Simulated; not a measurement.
# AlNi₃: a line through a two-coordinate scan, part 2 of 2

Aim: follow the energy of AlNi3 (Fm-3m, No. 225; 4 atoms in the cell) along one coordinate, length along [111] over the lengths across it, with the other held at volume per atom = 10.080 Å³.

DFT PBEsol, scalar-relativistic, plane waves, PAW. Earlier steps stand in the parts before.

**10. The run at (10.080 Å³, 1.037)**

File input.yaml:

```yaml
crystal:
  lattice:
    - [0.0665027006, 2.7552911337, 2.7552911337]
    - [2.7552911337, 0.0665027006, 2.7552911337]
    - [2.7552911337, 2.7552911337, 0.0665027006]
  atoms:
    - { symbol: Al, position: [0.5, 0.5, 0.5] }
    - { symbol: Ni, position: [0.25, 0.25, 0.25] }
    - { symbol: Ni, position: [0.0, 0.0, 0.0] }
    - { symbol: Ni, position: [0.75, 0.75, 0.75] }
basis:
  ecutwfc: 520.0
kpoints:
  mp_grid: { grid: [14, 14, 14] }
hamiltonian:
  xc: pbesol
  pseudopotentials: { kind: paw, paw: { folder: soft_1 } }
scf:
  occupations: { method: gaussian, width: 0.15 }
output:
  forces: true
  stress: true
  eigenvalues: true
```

The run is started by

```console
dft run input.yaml --threads 4 --pin off --max-ram 8192MiB --backend cpu --events-out ev --progress --plain --runs-dir out
```

Standard output, shortened:

```text
[...]
SCF converged after 9 iterations
Free energy (F): -17940.797855 eV
[...]
E sigma→0 (E₀):  -17940.784042 eV
Entropy (-TS):   -0.027625 eV (-6.906 meV/atom)
Fermi energy:    17.963596 eV
[...]
--- Forces (eV/Å), atoms counted from 1 ---
  atom   1  Al    -0.00000000     0.00000000    -0.00000000
  atom   2  Ni    -0.03580313    -0.03580313    -0.03580313
  atom   3  Ni    -0.00000000    -0.00000000    -0.00000000
  atom   4  Ni     0.03580313     0.03580313     0.03580313
[...]
--- Stress (GPa, compression-positive) ---
       20.634738      -4.550477      -4.550477
       -4.550477      20.634738      -4.550477
       -4.550477      -4.550477      20.634738
  P = ⅓ Tr σ = 20.6347 GPa (206.347 kbar)
--- Band table (eV; the first three rows and the last of 288) ---
[...]
```

It took 6.7 s on 4 threads of AMD EPYC 7R43 (Zen 3), shared host; peak memory 0.71 GiB.

On the map this point reads 62 meV/atom.

**11. Point (10.080 Å³, 1.075)**

input.yaml, as its differences from that of step 10:

```diff
@@ -2,5 +2,5 @@
   lattice:
-    - [0.0665027006, 2.7552911337, 2.7552911337]
-    - [2.7552911337, 0.0665027006, 2.7552911337]
-    - [2.7552911337, 2.7552911337, 0.0665027006]
+    - [0.1337054357, 2.7901048207, 2.7901048207]
+    - [2.7901048207, 0.1337054357, 2.7901048207]
+    - [2.7901048207, 2.7901048207, 0.1337054357]
   atoms:
```

The run is started by

```console
dft run input.yaml --threads 4 --pin off --max-ram 8192MiB --backend cpu --events-out ev --progress --plain --runs-dir out
```

Standard output, shortened:

```text
[...]
SCF converged after 9 iterations
Free energy (F): -17940.677936 eV
[...]
E sigma→0 (E₀):  -17940.664426 eV
Entropy (-TS):   -0.027020 eV (-6.755 meV/atom)
Fermi energy:    17.965815 eV
[...]
--- Forces (eV/Å), atoms counted from 1 ---
  atom   1  Al     0.00000000     0.00000000     0.00000000
  atom   2  Ni    -0.06477483    -0.06477483    -0.06477483
  atom   3  Ni     0.00000000    -0.00000000     0.00000000
  atom   4  Ni     0.06477483     0.06477483     0.06477483
[...]
--- Stress (GPa, compression-positive) ---
       21.650672      -8.450941      -8.450941
       -8.450941      21.650672      -8.450941
       -8.450941      -8.450941      21.650672
  P = ⅓ Tr σ = 21.6507 GPa (216.507 kbar)
--- Band table (eV; the first three rows and the last of 288) ---
[...]
```

Wall time 8.8 s (4 threads of AMD EPYC 7R43 (Zen 3), shared host); peak memory 0.7 GiB.

On the map this point reads 92 meV/atom.

**12. Point (10.080 Å³, 1.115)**

input.yaml, as its differences from that of step 11:

```diff
@@ -2,5 +2,5 @@
   lattice:
-    - [0.1337054357, 2.7901048207, 2.7901048207]
-    - [2.7901048207, 0.1337054357, 2.7901048207]
-    - [2.7901048207, 2.7901048207, 0.1337054357]
+    - [0.2018991601, 2.8262383296, 2.8262383296]
+    - [2.8262383296, 0.2018991601, 2.8262383296]
+    - [2.8262383296, 2.8262383296, 0.2018991601]
   atoms:
```

The run is started by

```console
dft run input.yaml --threads 4 --pin off --max-ram 8192MiB --backend cpu --events-out ev --progress --plain --runs-dir out
```

Standard output, shortened:

```text
[...]
SCF converged after 9 iterations
Free energy (F): -17940.491939 eV
[...]
E sigma→0 (E₀):  -17940.478633 eV
Entropy (-TS):   -0.026612 eV (-6.653 meV/atom)
Fermi energy:    17.966980 eV
[...]
--- Forces (eV/Å), atoms counted from 1 ---
  atom   1  Al    -0.00000000    -0.00000000     0.00000000
  atom   2  Ni    -0.08701482    -0.08701482    -0.08701482
  atom   3  Ni     0.00000000     0.00000000     0.00000000
  atom   4  Ni     0.08701482     0.08701482     0.08701482
[...]
--- Stress (GPa, compression-positive) ---
       23.231996     -11.736176     -11.736176
      -11.736176      23.231996     -11.736176
      -11.736176     -11.736176      23.231996
  P = ⅓ Tr σ = 23.2320 GPa (232.320 kbar)
--- Band table (eV; the first three rows and the last of 288) ---
[...]
```

Wall time 7.3 s (4 threads of AMD EPYC 7R43 (Zen 3), shared host); peak memory 0.71 GiB.

Energy on the map's scale: 139 meV/atom.

**13. Point (10.080 Å³, 1.157)**

input.yaml, as its differences from that of step 12:

```diff
@@ -2,5 +2,5 @@
   lattice:
-    - [0.2018991601, 2.8262383296, 2.8262383296]
-    - [2.8262383296, 0.2018991601, 2.8262383296]
-    - [2.8262383296, 2.8262383296, 0.2018991601]
+    - [0.2708534269, 2.8635792751, 2.8635792751]
+    - [2.8635792751, 0.2708534269, 2.8635792751]
+    - [2.8635792751, 2.8635792751, 0.2708534269]
   atoms:
```

The run is started by

```console
dft run input.yaml --threads 4 --pin off --max-ram 8192MiB --backend cpu --events-out ev --progress --plain --runs-dir out
```

Standard output, shortened:

```text
[...]
SCF converged after 9 iterations
Free energy (F): -17940.251801 eV
[...]
E sigma→0 (E₀):  -17940.238430 eV
Entropy (-TS):   -0.026742 eV (-6.685 meV/atom)
Fermi energy:    17.965900 eV
[...]
--- Forces (eV/Å), atoms counted from 1 ---
  atom   1  Al     0.00000000    -0.00000000    -0.00000000
  atom   2  Ni    -0.10238303    -0.10238303    -0.10238303
  atom   3  Ni     0.00000000     0.00000000    -0.00000000
  atom   4  Ni     0.10238303     0.10238303     0.10238303
[...]
--- Stress (GPa, compression-positive) ---
       25.279529     -14.410283     -14.410283
      -14.410283      25.279529     -14.410283
      -14.410283     -14.410283      25.279529
  P = ⅓ Tr σ = 25.2795 GPa (252.795 kbar)
--- Band table (eV; the first three rows and the last of 288) ---
[...]
```

It took 8.8 s on 4 threads of AMD EPYC 7R43 (Zen 3), shared host; peak memory 0.7 GiB.

Energy on the map's scale: 199 meV/atom.

**14. The run at (10.080 Å³, 1.200)**

input.yaml, as its differences from that of step 13:

```diff
@@ -2,5 +2,5 @@
   lattice:
-    - [0.2708534269, 2.8635792751, 2.8635792751]
-    - [2.8635792751, 0.2708534269, 2.8635792751]
-    - [2.8635792751, 2.8635792751, 0.2708534269]
+    - [0.3408426774, 2.9022856438, 2.9022856438]
+    - [2.9022856438, 0.3408426774, 2.9022856438]
+    - [2.9022856438, 2.9022856438, 0.3408426774]
   atoms:
```

The run is started by

```console
dft run input.yaml --threads 4 --pin off --max-ram 8192MiB --backend cpu --events-out ev --progress --plain --runs-dir out
```

Standard output, shortened:

```text
[...]
SCF converged after 9 iterations
Free energy (F): -17939.967642 eV
[...]
E sigma→0 (E₀):  -17939.953871 eV
Entropy (-TS):   -0.027542 eV (-6.886 meV/atom)
Fermi energy:    17.962160 eV
[...]
--- Forces (eV/Å), atoms counted from 1 ---
  atom   1  Al    -0.00000000     0.00000000     0.00000000
  atom   2  Ni    -0.11104734    -0.11104734    -0.11104734
  atom   3  Ni     0.00000000     0.00000000     0.00000000
  atom   4  Ni     0.11104734     0.11104734     0.11104734
[...]
--- Stress (GPa, compression-positive) ---
       27.707485     -16.497837     -16.497837
      -16.497837      27.707485     -16.497837
      -16.497837     -16.497837      27.707485
  P = ⅓ Tr σ = 27.7075 GPa (277.075 kbar)
--- Band table (eV; the first three rows and the last of 288) ---
[...]
```

Wall time 7.1 s (4 threads of AMD EPYC 7R43 (Zen 3), shared host); peak memory 0.71 GiB.

Energy on the map's scale: 270 meV/atom.

**15. What came out**

This closing draws on all 2 parts.

| length along [111] over the lengths across it, relative to the cubic cell | step | energy (meV/atom) | slope (meV/atom per unit) | pressure (GPa) | largest force on an atom (eV/Å) |
| --- | --- | --- | --- | --- | --- |
| 0.834 | 3 | 395 | −4953 | 31.5 | 0.51 |
| 0.865 | 6 | 263 | −3619 | 27.2 | 0.38 |
| 0.897 | 7 | 166 | −2472 | 24.0 | 0.26 |
| 0.930 | 8 | 100 | −1499 | 21.9 | 0.16 |
| 0.964 | 9 | 63 | −678 | 20.7 | 0.07 |
| 1.000 | – | 51 | 0 | 20.3 | 0.00 |
| 1.037 | 10 | 62 | 552 | 20.6 | 0.06 |
| 1.075 | 11 | 92 | 989 | 21.7 | 0.11 |
| 1.115 | 12 | 139 | 1324 | 23.2 | 0.15 |
| 1.157 | 13 | 199 | 1568 | 25.3 | 0.18 |
| 1.200 | 14 | 270 | 1730 | 27.7 | 0.19 |

Energies count from the relaxed crystal. Rows without a step come from runs not printed here or follow by symmetry. Slopes come from the forces (and the stress, where the cell changes), not from differences of energies.

| run | outcome |
| --- | --- |
| step 4, run with dr2_threshold -1.0e-06 (against step 3) | refused |

In words: Along the line the energy is lowest at 1.000, 51 meV/atom from the zero. Energies and slopes round the minimum, fitted together, put the minimum at 1.0000, with a curvature of about 17000 meV/atom per (unit)². The highest point computed, at 0.834, lies 343 meV/atom above the lowest. This is one cut through a surface in two coordinates; the map's lowest point lies off it. With the other coordinates free, the energies away from the reference would be the same or lower. The final runs have no spin polarisation, so no magnetic state was tried and one may lie lower.
